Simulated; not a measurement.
# ScSiPd: relaxation and properties, part 2 of 2

The task, for ScSiPd: find the equilibrium cell and see whether it has a gap, which orbitals make up the states near it and how charge is shared.

DFT PBEsol, scalar-relativistic, plane waves, PAW.

### 4 Bands, states and charges

The input, input.yaml:

```yaml
crystal:
  lattice:
    - [6.5111323287, 0.0, 0.0]
    - [0.0, 3.9711852881, 0.0]
    - [0.0, 0.0, 7.4720204666]
  atoms:
    - { symbol: Sc, position: [0.0178578458, 0.25, 0.6855807158] }
    - { symbol: Sc, position: [0.5178578458, 0.25, 0.8144192842] }
    - { symbol: Sc, position: [0.9821421542, 0.75, 0.3144192842] }
    - { symbol: Sc, position: [0.4821421542, 0.75, 0.1855807158] }
    - { symbol: Si, position: [0.2753115683, 0.25, 0.3838961578] }
    - { symbol: Si, position: [0.7753115683, 0.25, 0.1161038422] }
    - { symbol: Si, position: [0.7246884317, 0.75, 0.6161038422] }
    - { symbol: Si, position: [0.2246884317, 0.75, 0.8838961578] }
    - { symbol: Pd, position: [0.1582248594, 0.25, 0.0672287568] }
    - { symbol: Pd, position: [0.6582248594, 0.25, 0.4327712432] }
    - { symbol: Pd, position: [0.8417751406, 0.75, 0.9327712432] }
    - { symbol: Pd, position: [0.3417751406, 0.75, 0.5672287568] }
basis:
  ecutwfc: 420
kpoints:
  mp_grid: { grid: [6, 10, 6] }
  band_path:
    path:
      - [[0.0, 0.0, 0.0], [0.5, 0.0, 0.0], [0.5, 0.5, 0.0], [0.0, 0.5, 0.0], [0.0, 0.0, 0.0], [0.0, 0.0, 0.5], [0.5, 0.0, 0.5], [0.5, 0.5, 0.5], [0.0, 0.5, 0.5], [0.0, 0.0, 0.5]]
      - [[0.5, 0.0, 0.0], [0.5, 0.0, 0.5]]
      - [[0.0, 0.5, 0.0], [0.0, 0.5, 0.5]]
      - [[0.5, 0.5, 0.0], [0.5, 0.5, 0.5]]
    npoints: 10
hamiltonian:
  xc: pbesol
scf:
  occupations: { method: gaussian, width: 0.1 }
  n_extra_bands: 30
output:
  forces: true
  stress: true
  eigenvalues: true
  populations: true
  dos: { projected: true, de: 0.02, nscf_kmesh: { grid: [9, 15, 9] } }
  bader: false
  write_density: true
  write_potential: true
  elf: true
  volumetric_format: npy
```

On the command line:

```console
> dft run input.yaml --threads 4 --pin off --max-ram 10240MiB --backend cpu --events-out ev --progress --plain --runs-dir out
```

Log:

```text
Warning: RAYON_NUM_THREADS=4 ignored (pool sized by the plan → 4); use --threads N
scf.n_extra_bands = 30 over 66 filled bands (N_el = 132.0): the run solves 96 bands
Engine: dft, x86_64-unknown-linux-gnu
Pseudopotentials: kind: paw
Pseudopotential: Sc, paw, valence charge 11, recommended cutoff 420 eV (normal), Sc.paw
Pseudopotential: Si, paw, valence charge 4, recommended cutoff 420 eV (normal), Si.paw
Pseudopotential: Pd, paw, valence charge 18, recommended cutoff 420 eV (normal), Pd.paw
Functional definition: PBEsol
  exchange = pbesol_x
  correlation = pbesol_c
Crystal: 12 atoms, lattice volume = 193.203 Å³
Basis set: ecut = 420 eV, 3769 PW (Γ), exchange–correlation on 90×54×100 points (8 copies of the dense FFT grid, shifted against one another)
Bands: 96, of which v1, the nominal top of the filled ones, is band 66 counted from 1 (65 counted from 0)
Symmetry: 8 space group operations
Space group: Pnma (ITA 62), of the structure as read, at distance tolerance 5.8e-5 Å
k-points: 96 of 360
Non-local potential: Sc, projectors of the file, l = 0: 3, l = 1: 2, l = 2: 3, l = 3: 1
Non-local potential: Si, projectors of the file, l = 0: 2, l = 1: 2, l = 2: 2
Non-local potential: Pd, projectors of the file, l = 0: 2, l = 1: 2, l = 2: 2, l = 3: 1
PAW form: soft (Blöchl's): semilocal exchange-correlation on the pseudo side does not see the compensation charge
PAW frozen core: Sc, regenerated for the run's functional, and the local potential with it (the file was generated under x = pbe(κ = 0.804, μ = 0.2195149727645171), c = pbe(β = 0.06672455060314922))
PAW frozen core: Si, regenerated for the run's functional, and the local potential with it (the file was generated under x = pbe(κ = 0.804, μ = 0.2195149727645171), c = pbe(β = 0.06672455060314922))
PAW frozen core: Pd, regenerated for the run's functional, and the local potential with it (the file was generated under x = pbe(κ = 0.804, μ = 0.2195149727645171), c = pbe(β = 0.06672455060314922))
PAW one-centre angular grid: Sc, 590 points (default); XC on 64 Gauss nodes
PAW one-centre angular grid: Si, 110 points (default); XC on 64 Gauss nodes
PAW one-centre angular grid: Pd, 590 points (default); XC on 64 Gauss nodes
Initial density: superposition of atomic densities (neutral atoms: chi_scale 0, normalization atom), corrected by the library's trained network
Initial wavefunctions: pseudopotential atomic-orbital guess
Functional: x = pbesol(κ = 0.804, μ = 0.12345679012345678), c = pbesol(β = 0.046)
SCF iter   1: F=—  HF=-38570.631214 eV  |F-HF|=—  |Δ(HF+E_count)|=         —  Δρ=6.18e-3  dr2=7.89e-2  ethr=1.77e-3  ⟨swp⟩=5.0  Hψ=34281  notcnv=0  defer=443
preconditioner: auto → Kerker (q_TF=auto, 2.560 Å⁻¹)  [metal: Δε(μ)=0.005 eV  Ē_g=7.688 eV  σ=0.100 eV  W_gap=0.03  n_scr=60 (ndim 8)  ℏωp=22.0 eV  f_vac=0.000  D(μ)=9.62/eV (n_scr^D=78)]
SCF iter   2: F=—  HF=-38570.617907 eV  |F-HF|=—  |Δ(HF+E_count)|=   1.33e-2  Δρ=2.50e-3  dr2=1.42e-2  ethr=5.97e-5  ⟨swp⟩=1.2  Hψ=10890  notcnv=0  defer=745
SCF iter   3: F=—  HF=-38570.614923 eV  |F-HF|=—  |Δ(HF+E_count)|=   2.98e-3  Δρ=6.94e-4  dr2=1.49e-3  ethr=1.07e-5  ⟨swp⟩=2.1  Hψ=9590  notcnv=0  defer=745
SCF iter   4: F=—  HF=-38570.614551 eV  |F-HF|=—  |Δ(HF+E_count)|=   3.72e-4  Δρ=1.16e-4  dr2=4.16e-5  ethr=1.13e-6  ⟨swp⟩=2.0  Hψ=10299  notcnv=0  defer=745
SCF iter   5: F=—  HF=-38570.614606 eV  |F-HF|=—  |Δ(HF+E_count)|=   5.52e-5  Δρ=2.49e-5  dr2=1.71e-6  ethr=3.15e-8  ⟨swp⟩=2.0  Hψ=10316  notcnv=0  defer=745
SCF iter   6: F=-38570.614606 eV  HF=-38570.614606 eV  |F-HF|=1.37e-8  |Δ(HF+E_count)|=   1.82e-7  Δρ=3.70e-6  dr2=2.73e-8  ethr=7.58e-11  ⟨swp⟩=11.2  Hψ=61400  notcnv=0
SCF 1 converged in 6 iterations: F = -38570.614606 eV  dr2 = 2.73e-8
NSCF: frozen V_eff on 124 k-points
NSCF: frozen V_eff on 200 k-points
SCF converged after 6 iterations
Free energy (F): -38570.614606 eV
Harris-Foulkes:  -38570.614606 eV  (|F-HF|=1.37e-8)
Internal energy: -38570.567353 eV  (E = F + TS)
E sigma→0 (E₀):  -38570.590979 eV
Entropy (-TS):   -0.047253 eV (-3.938 meV/atom)
Fermi energy:    14.121764 eV
--- Per-component energies (eV) ---
  E_band       = -1360.600446
  E_kinetic    = 3275.089740
  E_local      = -12959.849840  (includes V_loc(G=0)·N_el)
  E_nonlocal   = 1301.598048
  E_hartree    = 5186.950055
  E_xc         = -1317.477781
  E_vxc        = -1565.664629  (∫ρ·V_xc dr)
  E_paw        = -20458.362718  (= ΣΔE_a)
  E_vpaw       = -1785.678464  (= ΣTr[D̂ρ^β])
  E_aug_tail   = 0.000838  (compensation charges beyond the density's cutoff)
  E_ewald      = -13600.368133
  E_core_change = 1.852439  (= ΣΔE_core)
  E_smearing   = -0.047253  (= −TS)
  E_closure    = -0.000000  (closes the sum)
  Σ components = -38570.614606   (vs F -38570.614606, Δ=0.00e0)
--- Forces (eV/Å), atoms counted from 1 ---
  atom   1  Sc     0.00223353     0.00000000    -0.00059933
  atom   2  Sc     0.00223353    -0.00000000     0.00059933
  atom   3  Sc    -0.00223353     0.00000000     0.00059933
  atom   4  Sc    -0.00223353     0.00000000    -0.00059933
  atom   5  Si     0.00070365     0.00000000    -0.00022173
  atom   6  Si     0.00070365    -0.00000000     0.00022173
  atom   7  Si    -0.00070365    -0.00000000     0.00022173
  atom   8  Si    -0.00070365     0.00000000    -0.00022173
  atom   9  Pd     0.00036618    -0.00000000     0.00025589
  atom  10  Pd     0.00036618    -0.00000000    -0.00025589
  atom  11  Pd    -0.00036618     0.00000000    -0.00025589
  atom  12  Pd    -0.00036618     0.00000000     0.00025589
  max |Σ_I F_I| component: 6.07e-18 eV/Å
--- Stress (GPa, compression-positive) ---
       -0.010583      -0.000000      -0.000000
       -0.000000      -0.011537      -0.000000
       -0.000000      -0.000000      -0.002618
  P = ⅓ Tr σ = -0.0082 GPa (-0.082 kbar)
--- Band table (eV; the first three rows and the last of 96) ---
  k-point 0: bands = ["-71.0145", "-71.0145", "-71.0098", "-71.0097", "-36.8107", "-36.8081", "-36.8031", "-36.8022", "-36.7555", "-36.7553", "-36.7375", "-36.7358", "-36.7263", "-36.7263", "-36.6967", "-36.6963", "-34.9270", "-34.9129", "-34.9117", "-34.9013", "-13.7956", "-13.7734", "-13.6954", "-13.6906", "-13.6635", "-13.6518", "-13.6459", "-13.6256", "-13.6216", "-13.6071", "-13.5975", "-13.5871", "4.0333", "5.7466", "5.7689", "5.8284", "8.6982", "8.9691", "8.9882", "9.1328", "9.2311", "9.2404", "9.2883", "9.5129", "9.6545", "9.7051", "9.8597", "10.2547", "10.2936", "10.3215", "10.4991", "10.5242", "10.9103", "10.9199", "11.0188", "11.1007", "11.3605", "11.4746", "11.9682", "12.4403", "13.1197", "13.5120", "13.8118", "13.9289", "14.1179", "14.1377", "14.6153", "14.6900", "15.3103", "15.7658", "15.9295", "15.9334", "15.9729", "16.1271", "16.2797", "16.8603", "16.8893", "16.9476", "17.0178", "17.5096", "17.8117", "17.9319", "18.0350", "18.0485", "18.2744", "18.7055", "19.4507", "19.4997", "19.8757", "19.9869", "20.4007", "20.9280", "20.9845", "21.1292", "21.1971", "21.8550"]
  k-point 1: bands = ["-71.0145", "-71.0145", "-71.0097", "-71.0097", "-36.8105", "-36.8083", "-36.8031", "-36.8023", "-36.7555", "-36.7553", "-36.7374", "-36.7359", "-36.7263", "-36.7263", "-36.6967", "-36.6964", "-34.9263", "-34.9154", "-34.9094", "-34.9017", "-13.7942", "-13.7750", "-13.6947", "-13.6905", "-13.6628", "-13.6499", "-13.6481", "-13.6239", "-13.6234", "-13.6079", "-13.5968", "-13.5879", "4.1038", "5.4231", "5.8506", "5.9553", "8.7711", "8.9304", "8.9694", "9.1416", "9.1847", "9.2446", "9.3458", "9.4885", "9.6534", "9.7833", "9.8420", "10.2457", "10.2776", "10.3491", "10.4682", "10.5544", "10.8985", "10.9161", "11.0778", "11.0996", "11.3559", "11.5298", "12.1346", "12.1624", "13.2542", "13.5766", "13.7073", "13.8772", "13.9298", "14.2864", "14.5883", "14.6732", "15.1359", "15.7105", "15.7249", "15.9671", "16.1426", "16.2603", "16.2806", "16.7830", "16.8479", "16.9527", "17.1469", "17.5166", "17.7210", "17.9273", "17.9500", "18.3273", "18.4363", "18.7377", "19.4298", "19.5462", "19.8731", "19.8753", "20.3294", "20.7767", "21.0701", "21.0944", "21.6359", "21.6905"]
  k-point 2: bands = ["-71.0145", "-71.0145", "-71.0097", "-71.0097", "-36.8100", "-36.8088", "-36.8029", "-36.8024", "-36.7555", "-36.7554", "-36.7371", "-36.7362", "-36.7263", "-36.7263", "-36.6966", "-36.6964", "-34.9245", "-34.9186", "-34.9069", "-34.9029", "-13.7904", "-13.7793", "-13.6930", "-13.6906", "-13.6605", "-13.6525", "-13.6447", "-13.6299", "-13.6188", "-13.6103", "-13.5951", "-13.5901", "4.3086", "5.0189", "5.9089", "6.0120", "8.8657", "8.8698", "8.9475", "9.1307", "9.2186", "9.2961", "9.4190", "9.4698", "9.5323", "9.7647", "10.0173", "10.2170", "10.2239", "10.3818", "10.4905", "10.6293", "10.8445", "10.8459", "11.1834", "11.1915", "11.3356", "11.6644", "11.7658", "12.6315", "12.8772", "13.6034", "13.7322", "13.9222", "14.0611", "14.0705", "14.3652", "14.7553", "14.8894", "15.4824", "15.6775", "16.0819", "16.2008", "16.3297", "16.4297", "16.7146", "16.7564", "16.7998", "17.5459", "17.5856", "17.6935", "17.9699", "17.9819", "18.2954", "18.6089", "18.7870", "19.4996", "19.6457", "19.8002", "20.0661", "20.1151", "20.7581", "20.9890", "21.2376", "21.5079", "22.1127"]
  k-point 95: bands = ["-71.0121", "-71.0121", "-71.0121", "-71.0121", "-36.8054", "-36.8054", "-36.8054", "-36.8054", "-36.7551", "-36.7551", "-36.7551", "-36.7551", "-36.7051", "-36.7051", "-36.7051", "-36.7051", "-34.9117", "-34.9117", "-34.9117", "-34.9117", "-13.7218", "-13.7218", "-13.7218", "-13.7218", "-13.6880", "-13.6880", "-13.6880", "-13.6880", "-13.6079", "-13.6079", "-13.6079", "-13.6079", "5.9450", "5.9450", "5.9450", "5.9450", "8.7913", "8.7913", "8.7913", "8.7913", "9.6222", "9.6222", "9.6222", "9.6222", "10.0102", "10.0102", "10.0102", "10.0102", "10.5438", "10.5438", "10.5438", "10.5438", "10.7585", "10.7585", "10.7585", "10.7585", "11.4856", "11.4856", "11.4856", "11.4856", "12.9699", "12.9699", "12.9699", "12.9699", "13.9327", "13.9327", "13.9327", "13.9327", "15.1087", "15.1087", "15.1087", "15.1087", "16.6764", "16.6764", "16.6764", "16.6764", "17.2201", "17.2201", "17.2201", "17.2201", "18.2358", "18.2358", "18.2358", "18.2358", "18.6490", "18.6490", "18.6490", "18.6490", "19.8985", "19.8985", "19.8985", "19.8985", "20.6820", "20.6820", "20.6820", "20.6820"]
--- Löwdin populations: 12 sites ---
  site symbol       q [e]
     0     Sc     10.5220
     1     Sc     10.5220
     2     Sc     10.5220
     3     Sc     10.5220
     4     Si      4.9492
     5     Si      4.9492
     6     Si      4.9492
     7     Si      4.9492
     8     Pd     17.1997
     9     Pd     17.1997
    10     Pd     17.1997
    11     Pd     17.1997
  spilling = 0.009973 (of n_electrons = 132.000000)
```

Wall time 2.5 min (4 threads of Intel Xeon at 2.50GHz (Skylake/Cascade Lake), shared host); peak memory 2.4 GiB.

Per atom:

| atom | Löwdin electrons |
| --- | --- |
| Sc1 | 10.52 |
| Sc2 | 10.52 |
| Sc3 | 10.52 |
| Sc4 | 10.52 |
| Si5 | 4.95 |
| Si6 | 4.95 |
| Si7 | 4.95 |
| Si8 | 4.95 |
| Pd9 | 17.20 |
| Pd10 | 17.20 |
| Pd11 | 17.20 |
| Pd12 | 17.20 |

The Löwdin counts miss 1.32 of the 132 electrons, which the atomic orbitals do not span, so they are no charges.

From bands.tsv, the levels nearest the Fermi level at the path's corners, in eV from the Fermi level:

| point | band 63 | band 64 | band 65 | band 66 | band 67 | band 68 | band 69 | band 70 |
| --- | --- | --- | --- | --- | --- | --- | --- | --- |
| Γ | -0.31 | -0.19 | 0.00 | 0.02 | 0.49 | 0.57 | 1.19 | 1.64 |
| X | 0.07 | 0.07 | 0.12 | 0.12 | 0.83 | 0.83 | 1.03 | 1.03 |
| S | -1.70 | -1.70 | -0.31 | -0.31 | -0.31 | -0.31 | 1.16 | 1.16 |
| Y | -1.51 | -1.51 | -0.80 | -0.80 | 0.03 | 0.03 | 1.26 | 1.26 |
| Γ | -0.31 | -0.19 | 0.00 | 0.02 | 0.49 | 0.57 | 1.19 | 1.64 |
| Z | -0.25 | -0.25 | 0.02 | 0.02 | 0.24 | 0.24 | 1.07 | 1.07 |
| U | -0.64 | -0.64 | 0.45 | 0.45 | 0.57 | 0.57 | 0.66 | 0.66 |
| R | -1.15 | -1.15 | -0.19 | -0.19 | -0.19 | -0.19 | 0.99 | 0.99 |
| T | -1.60 | -1.60 | -0.81 | -0.81 | -0.07 | -0.07 | 0.59 | 0.59 |
| Z | -0.25 | -0.25 | 0.02 | 0.02 | 0.24 | 0.24 | 1.07 | 1.07 |
| X | 0.07 | 0.07 | 0.12 | 0.12 | 0.83 | 0.83 | 1.03 | 1.03 |
| U | -0.64 | -0.64 | 0.45 | 0.45 | 0.57 | 0.57 | 0.66 | 0.66 |
| Y | -1.51 | -1.51 | -0.80 | -0.80 | 0.03 | 0.03 | 1.26 | 1.26 |
| T | -1.60 | -1.60 | -0.81 | -0.81 | -0.07 | -0.07 | 0.59 | 0.59 |
| S | -1.70 | -1.70 | -0.31 | -0.31 | -0.31 | -0.31 | 1.16 | 1.16 |
| R | -1.15 | -1.15 | -0.19 | -0.19 | -0.19 | -0.19 | 0.99 | 0.99 |

States per cell in windows of 1 eV, from dos.tsv and pdos.tsv (zero at the Fermi level):

```csv
from,to,total,Sc 3d,Si 3p,Pd 4d
-8,-7,0.09,0.01,0.00,0.02
-7,-6,0.00,0.00,0.00,0.00
-6,-5,7.33,0.47,2.49,3.63
-5,-4,15.04,0.65,2.50,11.40
-4,-3,14.91,0.64,1.30,12.42
-3,-2,8.85,1.02,1.68,5.25
-2,-1,6.52,1.70,2.51,1.58
-1,0,7.41,2.83,2.62,1.37
0,1,6.00,3.71,0.99,0.85
1,2,6.47,4.87,0.45,0.57
2,3,10.54,8.76,0.54,0.46
3,4,9.65,6.74,1.32,0.40
4,5,9.88,4.67,2.73,0.38
5,6,5.71,1.20,1.08,0.13
```

A further 72 or so states lie below the table's range.

Density in a lattice plane of the grid's cell (edges 6.51 and 7.47 Å, at 0.250 of the third edge), which holds Sc and Si and Pd.

Values in e/Å³, 12 rows by 10 columns:
```
 0.16  0.36  0.41  0.22  0.28  1.33  0.56  0.17  0.16  0.13
 0.23  0.20  0.16  0.14  1.28  7.12  3.64  0.14  0.10  0.11
 4.58  1.88  0.13  0.09  0.62  4.46  1.85  0.13  0.10  0.63
 7.22  3.71  0.15  0.10  0.11  0.23  0.20  0.15  0.14  1.31
 1.38  0.57  0.17  0.16  0.13  0.16  0.36  0.41  0.22  0.28
 0.12  0.21  0.35  0.34  0.26  0.42  5.00  6.42  0.58  0.15
 0.11  0.27  0.32  0.13  0.41  0.71 10.22 11.99  1.05  0.14
 0.11  0.25  0.36  0.21  0.38  0.35  1.80  2.31  0.41  0.14
 0.16  0.27  0.43  0.38  0.22  0.16  0.27  0.43  0.38  0.22
 0.34  1.79  2.28  0.40  0.14  0.11  0.25  0.36  0.21  0.37
 0.65 10.12 11.81  0.98  0.14  0.11  0.27  0.32  0.13  0.40
 0.40  4.94  6.30  0.57  0.14  0.12  0.21  0.35  0.34  0.26
```
Columns run along the first of these edges and rows up along the second, over one cell in 10 and 12 even steps from the bottom left corner. Atoms in the plane (fractional): Sc at (0.02, 0.69), Sc at (0.52, 0.81), Si at (0.28, 0.38), Si at (0.78, 0.12), Pd at (0.16, 0.07), Pd at (0.66, 0.43).

ELF in the same plane.

Values, 12 rows by 10 columns:
```
0.22 0.26 0.25 0.31 0.13 0.57 0.27 0.23 0.37 0.25
0.10 0.12 0.30 0.15 0.54 0.22 0.72 0.04 0.17 0.07
0.68 0.65 0.07 0.09 0.34 0.68 0.66 0.06 0.09 0.36
0.18 0.71 0.06 0.17 0.07 0.09 0.12 0.31 0.16 0.54
0.58 0.27 0.23 0.37 0.25 0.22 0.27 0.25 0.30 0.13
0.12 0.51 0.73 0.57 0.47 0.23 0.53 0.54 0.28 0.28
0.33 0.75 0.46 0.25 0.63 0.30 0.46 0.41 0.35 0.30
0.24 0.64 0.50 0.28 0.67 0.32 0.41 0.42 0.27 0.30
0.31 0.37 0.56 0.68 0.55 0.32 0.37 0.56 0.68 0.54
0.30 0.41 0.42 0.27 0.30 0.25 0.64 0.50 0.29 0.67
0.27 0.46 0.41 0.34 0.30 0.34 0.75 0.46 0.26 0.62
0.21 0.53 0.54 0.27 0.28 0.13 0.51 0.73 0.57 0.47
```
Columns run along the first of these edges and rows up along the second, over one cell in 10 and 12 even steps from the bottom left corner. Atoms in the plane (fractional): Sc at (0.02, 0.69), Sc at (0.52, 0.81), Si at (0.28, 0.38), Si at (0.78, 0.12), Pd at (0.16, 0.07), Pd at (0.66, 0.43).

Both are smooth fields of the valence electrons: close to the nuclei they are not physical.

Outside the cores ELF peaks at 0.80 on the Si–Sc line, 1.0 Å from Si; 0.80 beside Si, off the lines to its neighbours, 1.0 Å from Si; 0.73 on the Si–Pd line, 0.9 Å from Si.

### 5 Outcome

The summary covers parts 1 to 2. Changes of volume or cell count from the first structure of part 1.

```
                                                               quantity                                                                      value
                                                           relaxed cell  a = 6.511 Å, b = 3.971 Å, c = 7.472 Å, α = 90.00°, β = 90.00°, γ = 90.00°
                                                   space group (0.01 Å)                                                              Pnma (No. 62)
                                                                 volume                                                              16.10 Å³/atom
formation energy (elements from runs with the same settings, not shown)                                                              -1.05 eV/atom
                                                                    gap                                                               none (metal)
                                              states at the Fermi level                                                       9.53 per eV per cell
```

**Reading.** The cell shrank by 2.9 % in volume on relaxing. The shape changed too: the edges of the input's cell moved by -1.2, -2.4, +0.6 %. There is no gap at this level. Of the projected weight within 0.25 eV of the Fermi level, the largest part is Sc 3d (48 %) and Si 3p (30 %).
